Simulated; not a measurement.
**SnO: a shear that moves c along a**

A series on SnO: a shear that moves c along a, +0 to +12 %; the cell is held and the atoms relax. Wanted: energy, stress and any gap along the series.

Computed with an electronic-structure code (DFT r2SCAN, scalar-relativistic, plane waves, PAW, unless a step's input says otherwise).

**Experimental background.**

The phase meant is tetragonal SnO (α-PbO type, P4/nmm). In ¹¹⁹Sn Mössbauer spectra of a reference powder, the major doublet has a quadrupole splitting of 1.38 ± 0.01 mm/s, stable from 20 to 300 K, and an isomer shift relative to BaSnO₃ that rises on cooling to 2.85 ± 0.01 mm/s at 20 K [1].

Resistivity of polycrystalline powder places the insulator–metal transition near 6 GPa, or near 5 GPa in the same paper's phase diagram [5]; earlier infrared and x-ray work quoted there gives about 5 GPa at room temperature, without structural change [5]. The superconducting onset is 1.3 K at 5.8 GPa and 1.7 K at 7.9 GPa, where zero resistivity is reached at 0.8 K [5]. By the criterion of a 10% resistivity drop, Tc peaks at 1.4 K at 9.3 GPa and falls to about 0.4 K at 16.2 GPa [5].

Tauc plots give an indirect gap of 0.68 eV from photoconductance of an ALD-grown transistor channel containing minority SnO₂, and a direct gap of 2.9 eV from absorption of an ALD film [6]. The exponent printed for the direct plot is that of an indirect gap, but the result lies near the usual direct gap of about 2.7 eV.

Unintentionally doped (001) MBE films have in-plane Seebeck coefficients at room temperature of 480 ± 45 and 523 ± 7 μV/K on YSZ(001), and 616 ± 26 μV/K for a textured film on Al₂O₃(0001), at Hall hole densities of 2.5, 3.8 and 4.8 × 10¹⁸ cm⁻³ respectively [2]. This rise with hole density is the reverse of simple single-band behaviour, so the films do not form a plain doping series.

A sputtered film annealed in air shows Raman peaks at 112.1 and 211 cm⁻¹, assigned to A1g and B1g respectively [4]; the positions are as usual, but the accepted labels are the reverse.

In mixed-valence films under copper oxide, the fitted Sn²⁺ 4d5/2 and 4d3/2 levels lie at 25.6 and 26.7 eV [4]. A calculation without spin-orbit coupling gives a single 4d level, to be compared with their weighted mean, about 0.4 eV deeper than 4d5/2.

Least secure are two XPS features of a mixed SnO₂/SnO powder: an O 1s component at 530.1 eV, which overlaps strongly with that of SnO₂, and a valence-band shoulder near 2.8 eV, attributed to Sn 5s-derived states of SnO by comparison with a summed spectrum [3].

Sources

[1] "Debye Temperature Evaluation for Secondary Battery Cathode of α-SnxFe1−xOOH Nanoparticles Derived from the 57Fe- and 119Sn-Mössbauer Spectra" (2024, doi:10.3390/ijms25052488)
[2] "Plasma-assisted molecular beam epitaxy of SnO(001) films: Metastability, hole transport properties, Seebeck coefficient, and effective hole mass" (2020, arXiv:2007.13448)
[3] "Structural and electronic phase evolution of Tin dioxide" (2016, arXiv:1606.08137)
[4] "Low Temperature Processed Complementary Metal Oxide Semiconductor (CMOS) Device by Oxidation Effect from Capping Layer" (2015, doi:10.1038/srep09617)
[5] "Superconductivity in SnO: a Nonmagnetic Analog to Fe-based Superconductors?" (2010, arXiv:1009.3787)
[6] "Defect density of states of tin oxide and copper oxide p-type thin-film transistors" (2024, arXiv:2412.09533)

This is context; the session makes no direct comparison.

**1. Starting point**

The structure is tetragonal, space group P4/nmm (No. 129). The conventional cell has a = 3.814 Å, b = 3.814 Å, c = 4.887 Å, α = 90.00°, β = 90.00°, γ = 90.00°. Sn (site symmetry 4mm) is surrounded by 4 O at 2.23 Å. O (site symmetry -4m2) is surrounded by 4 Sn at 2.23 Å.

As a file:

```xyz
4
Lattice="3.8137 0.0000 0.0000 0.0000 3.8137 0.0000 0.0000 0.0000 4.8869" Properties=species:S:1:pos:R:3 pbc="T T T"
Sn    0.0000    1.9068    1.1503
Sn    1.9068    0.0000    3.7367
O     1.9068    1.9068    0.0000
O     0.0000    0.0000    0.0000
```

Source of the structure: the Materials Project (structure only).

**2. Quick check of gap, pressure and forces**

input.yaml reads:

```yaml
crystal:
  lattice:
    - [3.81369522, 0.0, 0.0]
    - [0.0, 3.81369522, 0.0]
    - [0.0, 0.0, 4.8869133]
  atoms:
    - { symbol: Sn, position: [0.0, 0.5, 0.23537386] }
    - { symbol: Sn, position: [0.5, 0.0, 0.76462614] }
    - { symbol: O, position: [0.5, 0.5, 0.0] }
    - { symbol: O, position: [0.0, 0.0, 0.0] }
basis:
  ecutwfc: 500
kpoints:
  mp_grid: { grid: [6, 6, 4] }
hamiltonian:
  xc: r2scan
scf:
  occupations: { method: gaussian, width: 0.1 }
output:
  forces: true
  stress: true
  eigenvalues: true
```

Launch:

```sh
dft run input.yaml --threads 1 --pin off --max-ram 2560MiB --backend cpu --events-out ev --progress --plain --runs-dir out
```

What it wrote, cut to the lines that bear on the results:

```text
Warning: RAYON_NUM_THREADS=1 ignored (pool sized by the plan → 1); use --threads N
[...]
Pseudopotentials: kind: paw
Pseudopotential: Sn, paw, valence charge 14, recommended cutoff 500 eV (meta_gga), Sn.paw
Pseudopotential: O, paw, valence charge 6, recommended cutoff 500 eV (meta_gga), O.paw
Functional definition: r2SCAN
[...]
Crystal: 4 atoms, lattice volume = 71.077 Å³
Basis set: ecut = 500 eV, 1801 PW (Γ), exchange–correlation on 120×120×144 points (64 copies of the dense FFT grid, shifted against one another)
Bands: 24, of which v1, the nominal top of the filled ones, is band 20 counted from 1 (19 counted from 0)
Symmetry: 16 space group operations
[...]
SCF converged after 7 iterations
Free energy (F): -13214.690555 eV
[...]
E sigma→0 (E₀):  -13214.690476 eV
Entropy (-TS):   -0.000158 eV (-0.040 meV/atom)
Fermi energy:    9.873131 eV
[...]
--- Forces (eV/Å), atoms counted from 1 ---
  atom   1  Sn     0.00000000     0.00000000    -0.13111680
  atom   2  Sn     0.00000000     0.00000000     0.13111680
  atom   3  O      0.00000000     0.00000000     0.00000000
  atom   4  O      0.00000000     0.00000000     0.00000000
[...]
--- Stress (GPa, compression-positive) ---
       -0.520405       0.000000       0.000000
        0.000000      -0.520405       0.000000
        0.000000       0.000000      -0.318684
  P = ⅓ Tr σ = -0.4532 GPa (-4.532 kbar)
--- Band table (eV; the first three rows and the last of 30) ---
[... band rows left out ...]
[...]
```

Wall time 6.8 s (1 thread of Intel Xeon Platinum 8375C at 2.90GHz (Ice Lake), shared host); peak memory 0.54 GiB.

The probe gives pressure -0.5 GPa, largest force 0.13 eV/Å, gap on this mesh 0.28 eV. The gap decides the next run's mesh: 10×10×8 points and a smearing of 0.01 eV.

**3. The relaxation**

input.yaml: that of step 2 with these lines changed.

```diff
@@ -13,3 +13,3 @@
 kpoints:
-  mp_grid: { grid: [6, 6, 4] }
+  mp_grid: { grid: [10, 10, 8] }
 hamiltonian:
@@ -17,3 +17,3 @@
 scf:
-  occupations: { method: gaussian, width: 0.1 }
+  occupations: { method: gaussian, width: 0.01 }
 output:
@@ -22 +22,10 @@
   eigenvalues: true
+  write_density: true
+  write_potential: true
+  elf: true
+  volumetric_format: npy
+relax:
+  adjacent_minimum: "off"
+  f_tol: 0.005
+  max_steps: 80
+  cell: { stress_tol: 0.05 }
```

Launch:

```sh
dft run input.yaml --threads 1 --pin off --max-ram 2560MiB --backend cpu --events-out ev --progress --plain --runs-dir out
```

What it wrote:

```text
Warning: RAYON_NUM_THREADS=1 ignored (pool sized by the plan → 1); use --threads N
Engine: dft, x86_64-unknown-linux-gnu
Pseudopotentials: kind: paw
Pseudopotential: Sn, paw, valence charge 14, recommended cutoff 500 eV (meta_gga), Sn.paw
Pseudopotential: O, paw, valence charge 6, recommended cutoff 500 eV (meta_gga), O.paw
Functional definition: r2SCAN
  parameter k0 = 0.174
  parameter k1 = 0.065
  parameter a1 = 4.9479
  exchange = r2scan_x(k0 = k0, k1 = k1, a1 = a1)
  correlation = r2scan_c
Crystal: 4 atoms, lattice volume = 71.077 Å³
Basis set: ecut = 500 eV, 1801 PW (Γ), exchange–correlation on 120×120×144 points (64 copies of the dense FFT grid, shifted against one another)
Bands: 24, of which v1, the nominal top of the filled ones, is band 20 counted from 1 (19 counted from 0)
Symmetry: 16 space group operations
Space group: P4/nmm (ITA 129), of the structure as read, at distance tolerance 4.1e-5 Å
k-points: 105 of 800
Non-local potential: Sn, projectors of the file, l = 0: 2, l = 1: 2, l = 2: 2, l = 3: 2
Non-local potential: O, projectors of the file, l = 0: 2, l = 1: 2, l = 2: 1
PAW form: soft (Blöchl's): semilocal exchange-correlation on the pseudo side does not see the compensation charge
PAW frozen core: Sn, regenerated for the run's functional (the file was generated under x = pbe(κ = 0.804, μ = 0.2195149727645171), c = pbe(β = 0.06672455060314922))
PAW frozen core: O, regenerated for the run's functional (the file was generated under x = pbe(κ = 0.804, μ = 0.2195149727645171), c = pbe(β = 0.06672455060314922))
PAW one-centre angular grid: Sn, 590 points (default); XC on 249 of its mesh's 2787 points in the sphere
PAW one-centre angular grid: O, 302 points (default); XC on 160 Gauss nodes
Initial density: superposition of atomic densities (neutral atoms: chi_scale 0, normalization atom), corrected by the library's trained network
Initial wavefunctions: pseudopotential atomic-orbital guess
Functional: x = r2scan, c = r2scan; τ floored in thin density (d = 2e-4 eV/Å³)
SCF iter   1: F=—  HF=-13214.612030 eV  |F-HF|=—  |Δ(HF+E_count)|=         —  Δρ=8.12e-3  dr2=4.16e-2  dr2_τ=1.13e-1  ethr=1.77e-3  ⟨swp⟩=6.2  Hψ=11839  notcnv=0
preconditioner: auto → Resta (q_TF=auto, 2.479 Å⁻¹)  ε∞=3.1  [insulator: Δε(μ)=0.264 eV  Ē_g=19.056 eV  σ=0.010 eV  W_gap=1.00  n_scr=18 (ndim 8)  ℏωp=27.9 eV  f_vac=0.023  D(μ)=0.00/eV (n_scr^D=0)  ε∞_Penn≈3.1]
SCF iter   2: F=—  HF=-13214.690082 eV  |F-HF|=—  |Δ(HF+E_count)|=   7.81e-2  Δρ=4.89e-3  dr2=9.88e-3  dr2_τ=8.22e-4  ethr=1.04e-4  ⟨swp⟩=2.5  Hψ=4922  notcnv=0
SCF iter   3: F=—  HF=-13214.690598 eV  |F-HF|=—  |Δ(HF+E_count)|=   5.16e-4  Δρ=1.09e-3  dr2=6.96e-4  dr2_τ=9.19e-5  ethr=2.47e-5  ⟨swp⟩=3.0  Hψ=4909  notcnv=0
SCF iter   4: F=—  HF=-13214.690730 eV  |F-HF|=—  |Δ(HF+E_count)|=   1.32e-4  Δρ=2.75e-4  dr2=5.10e-5  dr2_τ=3.96e-6  ethr=1.74e-6  ⟨swp⟩=2.0  Hψ=3893  notcnv=0
SCF iter   5: F=—  HF=-13214.690740 eV  |F-HF|=—  |Δ(HF+E_count)|=   1.09e-5  Δρ=1.27e-4  dr2=1.19e-5  dr2_τ=7.53e-7  ethr=1.27e-7  ⟨swp⟩=2.0  Hψ=3419  notcnv=0
SCF iter   6: F=—  HF=-13214.690740 eV  |F-HF|=—  |Δ(HF+E_count)|=   5.52e-8  Δρ=2.77e-5  dr2=5.78e-7  dr2_τ=2.10e-8  ethr=2.98e-8  ⟨swp⟩=2.0  Hψ=3399  notcnv=0
SCF iter   7: F=-13214.690741 eV  HF=-13214.690741 eV  |F-HF|=2.03e-8  |Δ(HF+E_count)|=   1.38e-7  Δρ=6.97e-6  dr2=3.37e-8  dr2_τ=1.21e-9  ethr=2.50e-10  ⟨swp⟩=10.6  Hψ=19286  notcnv=0
SCF 1 converged in 7 iterations: F = -13214.690741 eV  dr2 = 3.37e-8
relax step   1: F+E_penalty+E_count = -13214.69074057 eV  Δ(F+E_penalty+E_count) = +0.000e0 eV  max|allowed force component| = 1.307e-1 eV/Å  Δτ_max = 0.0000 Å  P = -0.455 GPa  Ω = 71.077 Å³  (7 SCF iters, dr2 threshold 1.00e-7 eV, accepted)
[... 13 lines left out ...]
relax step   2: F+E_penalty+E_count = -13214.69021500 eV  Δ(F+E_penalty+E_count) = +5.256e-4 eV  max|allowed force component| = 1.621e-1 eV/Å  Δτ_max = 0.0242 Å  P = +0.203 GPa  Ω = 71.835 Å³  energy of the carried Pulay correction = -2.065e-4 eV  (6 SCF iters, dr2 threshold 4.00e-7 eV, rejected (line search))
[... 14 lines left out ...]
relax step   3: F+E_penalty+E_count = -13214.69196802 eV  Δ(F+E_penalty+E_count) = -1.227e-3 eV  max|allowed force component| = 7.794e-3 eV/Å  Δτ_max = 0.0097 Å  P = -0.063 GPa  Ω = 71.300 Å³  energy of the carried Pulay correction = -6.111e-5 eV  (9 SCF iters, accepted)
[... 9 lines left out ...]
relax step   4: F+E_penalty+E_count = -13214.69212255 eV  Δ(F+E_penalty+E_count) = -1.545e-4 eV  max|allowed force component| = 1.190e-2 eV/Å  Δτ_max = 0.0037 Å  P = +0.022 GPa  Ω = 71.463 Å³  energy of the carried Pulay correction = -1.055e-4 eV  (5 SCF iters, dr2 threshold 5.45e-8 eV, accepted)
[... 9 lines left out ...]
relax step   5: F+E_penalty+E_count = -13214.69214995 eV  Δ(F+E_penalty+E_count) = -2.739e-5 eV  max|allowed force component| = 2.576e-4 eV/Å  Δτ_max = 0.0012 Å  P = +0.003 GPa  Ω = 71.572 Å³  energy of the carried Pulay correction = -1.351e-4 eV  (5 SCF iters, dr2 threshold 3.31e-8 eV, accepted)
[... 10 lines left out ...]
relax step   6: F+E_penalty+E_count = -13214.69227004 eV  Δ(F+E_penalty+E_count) = -1.201e-4 eV  max|allowed force component| = 2.659e-4 eV/Å  Δτ_max = 0.0000 Å  P = +0.003 GPa  Ω = 71.572 Å³  stress off target by 9.81e-3 GPa  SCF on the basis re-selected at this cell (its energy is not comparable with the rows above)  (6 SCF iters)
basis re-selected at this cell: Δ(F+E_penalty+E_count) = -1.201e-4 eV, ΔP = -0.000 GPa vs the last step (what re-selecting the basis moved, of the pressure what is left beyond the Pulay correction that the steps carried, after the strain that the cell walked since its last selection, with what the two solves' SCF thresholds leave and, on support functions, any second-order correction that the steps lacked; it is no measure of the basis error at this ecutwfc). This SCF's stress stands 9.81e-3 GPa from its target on what of the cell is left free (relax.cell.stress_tol is 5.00e-2 GPa) and its largest allowed force component is 2.66e-4 eV/Å (relax.f_tol is 5.00e-3 eV/Å): within both
SCF converged after 6 iterations
Free energy (F): -13214.692270 eV
Harris-Foulkes:  -13214.692270 eV  (|F-HF|=2.91e-11)
Internal energy: -13214.692270 eV  (E = F + TS)
E sigma→0 (E₀):  -13214.692270 eV
Fermi energy:    9.835305 eV
--- Per-component energies (eV) ---
  E_band       = -224.502970
  E_kinetic    = 726.012682
  E_local      = -2766.837622  (includes V_loc(G=0)·N_el)
  E_nonlocal   = 29.981135
  E_hartree    = 1490.920294
  E_xc         = -896.589621
  E_vxc        = -420.012107  (∫ρ·V_xc dr)
  E_paw        = -8638.953320  (= ΣΔE_a)
  E_vpaw       = -801.871128  (= ΣTr[D̂ρ^β])
  E_aug_tail   = 0.001984  (compensation charges beyond the density's cutoff)
  E_vtau       = 26.381743  (kinetic-family band-sum trace: ∫τ·v_τ [+ j·A + Jᵃ·Aᵃ] dr)
  E_ewald      = -3160.634560
  E_core_change = 1.406758  (= ΣΔE_core)
  E_smearing   = -0.000000  (= −TS)
  E_closure    = 0.000000  (closes the sum)
  Σ components = -13214.692270   (vs F -13214.692270, Δ=0.00e0)
--- Forces (eV/Å), atoms counted from 1 ---
  atom   1  Sn     0.00000000     0.00000000    -0.00026592
  atom   2  Sn     0.00000000     0.00000000     0.00026592
  atom   3  O      0.00000000     0.00000000    -0.00000000
  atom   4  O      0.00000000     0.00000000     0.00000000
  max |Σ_I F_I| component: 1.67e-16 eV/Å
--- Stress (GPa, compression-positive) ---
        0.000024       0.000000       0.000000
        0.000000       0.000024       0.000000
        0.000000       0.000000       0.009809
  P = ⅓ Tr σ = 0.0033 GPa (0.033 kbar)
--- Band table (eV; the first three rows and the last of 105) ---
  k-point 0: bands = ["-13.3179", "-12.7714", "-12.7553", "-12.7553", "-12.7262", "-12.6953", "-12.6752", "-12.6744", "-12.6315", "-12.6315", "-11.8655", "-9.1791", "1.6463", "2.8160", "2.9827", "2.9827", "5.7991", "6.1033", "6.1033", "9.6540", "12.0292", "14.0672", "14.6720", "14.6720"]
  k-point 1: bands = ["-13.3160", "-12.7733", "-12.7520", "-12.7520", "-12.7247", "-12.6956", "-12.6759", "-12.6753", "-12.6351", "-12.6351", "-11.8609", "-9.1792", "1.2424", "2.9960", "2.9960", "3.3836", "5.7913", "6.1015", "6.1015", "9.4798", "11.8456", "14.1590", "14.1590", "14.1712"]
  k-point 2: bands = ["-13.3115", "-12.7780", "-12.7430", "-12.7430", "-12.7207", "-12.6963", "-12.6800", "-12.6758", "-12.6450", "-12.6450", "-11.8497", "-9.1792", "0.7070", "3.0285", "3.0285", "4.4032", "5.7727", "6.0967", "6.0967", "8.8999", "11.6434", "13.5227", "13.5227", "14.0740"]
  k-point 104: bands = ["-13.2213", "-13.2213", "-12.7374", "-12.7374", "-12.7053", "-12.7053", "-12.6595", "-12.6595", "-12.6232", "-12.6232", "-10.0655", "-10.0655", "0.3317", "0.3317", "3.7488", "3.7488", "6.7768", "6.7768", "6.8652", "6.8652", "12.2174", "12.2174", "13.8670", "13.8670"]
--- Relaxed structure (5 steps of the walk, 4 accepted, 1 SCFs on fresh bases) ---
  F+E_penalty+E_count = -13214.69227004 eV   max|allowed force component| = 2.659e-4 eV/Å   (the final SCF, on the basis selected at the relaxed cell)
  cell:  # Å, volume = 71.5722 Å³
    - [3.807842317512689, 5.541078337559894e-35, 0.0]
    - [5.541078337559894e-35, 3.807842317512689, 0.0]
    - [0.0, 0.0, 4.9361263410376095]
  atoms:
    - { symbol: Sn, position: [-2.465838055768475e-37, 0.5, 0.2323921639988354] }
    - { symbol: Sn, position: [0.5, -2.465838055768582e-38, 0.7676078360011647] }
    - { symbol: O, position: [0.5, 0.5, -1.4778730147416643e-35] }
    - { symbol: O, position: [3.452173278075855e-37, 2.465838055768468e-38, 4.926243382472214e-36] }
```

Run time: 2.1 min. Hardware: 1 thread of Intel Xeon Platinum 8375C at 2.90GHz (Ice Lake), shared host; peak memory 0.65 GiB.

Relaxation path:

```
step  E - E(step 1) (eV/cell)  largest force component (eV/Å)  pressure (GPa)  volume (Å³)
   1                   0.0000                          0.1307           -0.46        71.08
   2                   0.0005                          0.1621            0.20        71.84
   3                  -0.0012                          0.0078           -0.06        71.30
   4                  -0.0014                          0.0119            0.02        71.46
   5                  -0.0014                          0.0003            0.00        71.57
   6                  -0.0015                          0.0003            0.00        71.57
```

Step 1 is the start. Step 6 repeats the geometry before it on a plane-wave basis chosen anew for that cell, so its energy need not be comparable with the rows above. Step 2 was tried and not accepted.

|  | before | after | change |
| --- | --- | --- | --- |
| a (Å) | 3.814 | 3.808 | -0.2 % |
| b (Å) | 3.814 | 3.808 | -0.2 % |
| c (Å) | 4.887 | 4.936 | +1.0 % |
| volume (Å³/atom) | 17.77 | 17.89 | +0.7 % |
| shortest distance (Å) | 2.227 | 2.223 | -0.2 % |
| space group (0.01 Å) | P4/nmm | P4/nmm | same |

Forces and stress were held to the start's 16 operations: a distortion of lower symmetry was not tested.

Density in a lattice plane of the grid's cell (edges 3.81 and 4.94 Å, at 0.000 of the third edge), which holds Sn and O.

Values in e/Å³, 12 rows by 10 columns:
```
 4.27  2.43  0.72  0.44  1.05  1.74  1.05  0.44  0.72  2.43
 0.71  0.54  0.40  1.04  5.26 10.10  5.26  1.04  0.40  0.54
 0.14  0.16  0.29  1.42  7.87 15.57  7.87  1.42  0.29  0.16
 0.06  0.08  0.21  0.77  3.05  5.50  3.05  0.77  0.21  0.08
 0.04  0.06  0.13  0.30  0.63  0.87  0.63  0.30  0.13  0.06
 0.03  0.04  0.07  0.13  0.20  0.23  0.20  0.13  0.07  0.04
 0.04  0.04  0.05  0.06  0.08  0.08  0.08  0.06  0.05  0.04
 0.06  0.05  0.04  0.03  0.03  0.03  0.03  0.03  0.04  0.05
 0.14  0.12  0.07  0.03  0.02  0.02  0.02  0.03  0.07  0.12
 0.71  0.48  0.19  0.06  0.03  0.02  0.03  0.06  0.19  0.48
 4.27  2.31  0.55  0.14  0.07  0.06  0.07  0.14  0.55  2.31
 7.60  4.72  0.95  0.26  0.18  0.20  0.18  0.26  0.95  4.72
```
Columns run along the first of these edges and rows up along the second, over one cell in 10 and 12 even steps from the bottom left corner. Atoms in the plane (fractional): Sn at (0.50, 0.77), O at (0.00, 0.00).

ELF in the same plane.

Ten even steps from ' ' (0.00) to '@' (0.81):
```
**##@@@@##--::::::::::::::--##@@@@##
@@@@@@%%++::::::::::::::::::++%%@@@@
@@@@%%++::::::..      ..::::::++%%@@
****==::::::::          ::::::::==**
::::::::----::          ::----::::::
  ....::====--..      ..--====::....
    ::==++++==--::..::--==++++==::  
    ::++****++++++==++++++****++::  
    ..==**######******######**==..  
    ..::++##%%@@%%%%%%@@%%##++::..  
      ..::==##%%@@@@@@%%##==::..    
          ..--++######++--..        
              ..::::::..            
                                    
::::::..                      ..::::
****++--::..              ..::--++**
@@@@%%##==::..          ..::==##%%@@
@@@@@@%%##==..          ..==##%%@@@@
**##@@@@%%++::..      ..::++%%@@@@##
::++@@@@%%++::..........::++%%@@@@++
```
Columns run along the first of these edges and rows up along the second, over one cell in 18 and 20 even steps from the bottom left corner. Atoms in the plane (fractional): Sn at (0.50, 0.77), O at (0.00, 0.00).

Both are smooth fields of the valence electrons: close to the nuclei they are not physical.

The highest ELF values outside the cores: 0.83 in the shell around O, 0.6 Å from O; 0.80 beside Sn, off the lines to its neighbours, 1.4 Å from Sn.

**4. Reference cell for the strains**

input.yaml reads:

```yaml
crystal:
  lattice:
    - [3.8078423175, 0.0, 0.0]
    - [0.0, 3.8078423175, 0.0]
    - [0.0, 0.0, 4.936126341]
  atoms:
    - { symbol: Sn, position: [0.0, 0.5, 0.232392164] }
    - { symbol: Sn, position: [0.5, 0.0, 0.767607836] }
    - { symbol: O, position: [0.5, 0.5, 0.0] }
    - { symbol: O, position: [0.0, 0.0, 0.0] }
basis:
  ecutwfc: 500
kpoints:
  mp_grid: { grid: [10, 10, 8] }
hamiltonian:
  xc: r2scan
scf:
  occupations: { method: gaussian, width: 0.01 }
output:
  forces: true
  stress: true
  eigenvalues: true
```

Launch:

```sh
dft run input.yaml --threads 1 --pin off --max-ram 2560MiB --backend cpu --events-out ev --progress --plain --runs-dir out
```

What it wrote, cut to the lines that bear on the results:

```text
Warning: RAYON_NUM_THREADS=1 ignored (pool sized by the plan → 1); use --threads N
[...]
Pseudopotentials: kind: paw
Pseudopotential: Sn, paw, valence charge 14, recommended cutoff 500 eV (meta_gga), Sn.paw
Pseudopotential: O, paw, valence charge 6, recommended cutoff 500 eV (meta_gga), O.paw
Functional definition: r2SCAN
[...]
Crystal: 4 atoms, lattice volume = 71.572 Å³
[...]
  atom   1  Sn     0.00000000     0.00000000    -0.00029138
  atom   2  Sn     0.00000000     0.00000000     0.00029138
  atom   3  O      0.00000000     0.00000000     0.00000000
  atom   4  O      0.00000000     0.00000000     0.00000000
[...]
--- Stress (GPa, compression-positive) ---
       -0.000009       0.000000       0.000000
        0.000000      -0.000009       0.000000
        0.000000       0.000000       0.010316
  P = ⅓ Tr σ = 0.0034 GPa (0.034 kbar)
--- Band table (eV; the first three rows and the last of 105) ---
[... band rows left out ...]
[...]
```

Run time: 21 s. Hardware: 1 thread of Intel Xeon Platinum 8375C at 2.90GHz (Ice Lake), shared host; peak memory 0.64 GiB.

The crystal is set up in a cell of 4 atoms whose axes suit the strains; its energy is the zero of the series.

(Continued in part 2 of 3.)
